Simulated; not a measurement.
Runs of the program on MnZn. The structure is hexagonal, space group P-6m2 (No. 187). Conventional cell: a = 2.641 Å, b = 2.641 Å, c = 4.401 Å, α = 90.00°, β = 90.00°, γ = 120.00°. Zn (site symmetry -6m2) is surrounded by 6 Zn at 2.64 Å and 6 Mn at 2.68 Å. Mn (site symmetry -6m2) has 6 Mn at 2.64 Å and 6 Zn at 2.68 Å as nearest neighbours. The cell comes from a database or a generator and needn't be the stable form of this composition.

```tsv
task	level	cell	k mesh	cutoff (eV)	smearing	pressure (GPa)	moment (μB)	relaxed volume (Å³/atom)
relaxation of cell and atoms	BLYP	relaxed	8 × 8 × 5	-	fermi-dirac 0.05 eV	0.0	2.18	13.63
single point	PBEsol	as given	11 × 11 × 6	271	gaussian 0.1 eV	-9.5	2.24	-
relaxation of cell and atoms	BLYP+D3(BJ)	relaxed	8 × 8 × 5	-	fermi-dirac 0.05 eV	0.0	(a)	(b)
relaxation of cell and atoms	BLYP+D4	relaxed	8 × 8 × 5	-	fermi-dirac 0.05 eV	0.0	2.11	(c)
```

Alike in all rows: potentials or basis all-electron LAPW, scalar-relativistic; spin collinear, ferromagnetic start; basis error allowed 0.001 eV/atom.

Q: Estimate the missing entries.

A: (a) 2.06; (b) 12.48; (c) 12.79.

Caveats: the k mesh is thin for a metal, which can move the energy by tens of meV per atom (some runs).

Not every run made on this cell is shown here.

Wall time of the runs with 2 atoms in the input: PBEsol single point, 15 s; BLYP cell relaxation, 54 s; BLYP+D4 cell relaxation, 55 s; BLYP+D3(BJ) cell relaxation, 56 s. They ran on 2 threads of Arm Neoverse V2 or Intel Xeon 6975P-C (Granite Rapids). The times give a sense of scale, and aren't a controlled comparison. The hosts were shared, and the program was a development build.
